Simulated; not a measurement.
**ZrMoC2 under changes of volume**

One of the cells (11.655 Å³/atom); the others are scaled copies at fixed shape and fractional positions:

```
Mo Zr C
1.0
     1.60072    0.92418    5.25235
    -1.60072    0.92418    5.25235
     0.00000   -1.84835    5.25235
Mo Zr C
1 1 2
Direct
  0.00000 0.00000 0.00000
  0.50000 0.50000 0.50000
  0.74436 0.74436 0.74436
  0.25564 0.25564 0.25564
```

The cell comes from a database or a generator and needn't be the stable form of this composition.

```yaml
Program: an electronic-structure code
Functional: r2SCAN
Potentials_or_basis: built-in PAW
Cutoff: "500 eV (not typed: the program's choice for these potentials)"
k_mesh: 10 × 10 × 10
Occupations: fermi-dirac, width 0.05 eV
Spin: no spin polarisation
```

```tsv
volume (Å³/atom)	energy over the lowest point (meV/atom)	pressure (GPa)	largest force (eV/Å)
10.956	?	?	?
11.189	7.80	8.6	0.208
11.422	0.00	2.2	0.193
11.655	1.03	-3.5	0.181
11.888	10.01	-8.7	0.169
12.121	26.15	-13.4	0.159
12.354	48.72	-17.6	0.150
```

What does the run at 10.956 Å³/atom give?

Energy over the lowest point 25.40 meV/atom; pressure 15.7 GPa; largest force 0.224 eV/Å.

Worked out: A Birch-Murnaghan fit of order 3 (a polynomial in V^(-2/3)) to the other rows has its minimum at 11.51 Å³/atom with B0 = V·E''(V) = 288 GPa and B' = 4.2 at fixed shape and positions, which overstates the stiffness. It gives 25.43 meV/atom at 10.956 Å³/atom, against the run's 25.40, and -dE/dV = 15.7 GPa, against 15.7.

Energies are extrapolated to zero smearing.

Caveats: the PAW data sets come from PBE, with cores solved anew for the run's functional, which leaves a small shift of forces and pressure.

Time and hardware: 7 timed runs behind this (r2SCAN single point; inputs of 4 atoms) took 5.8 to 8.3 s of wall time each (median 6.5 s), on 2 threads of AMD EPYC 7R13 (Zen 3). Launch command: `dft run input.yaml --threads 2 --pin off --max-ram 5632MiB --backend cpu --events-out ev --progress --plain --runs-dir out`. The hosts were shared, and the program was a development build.
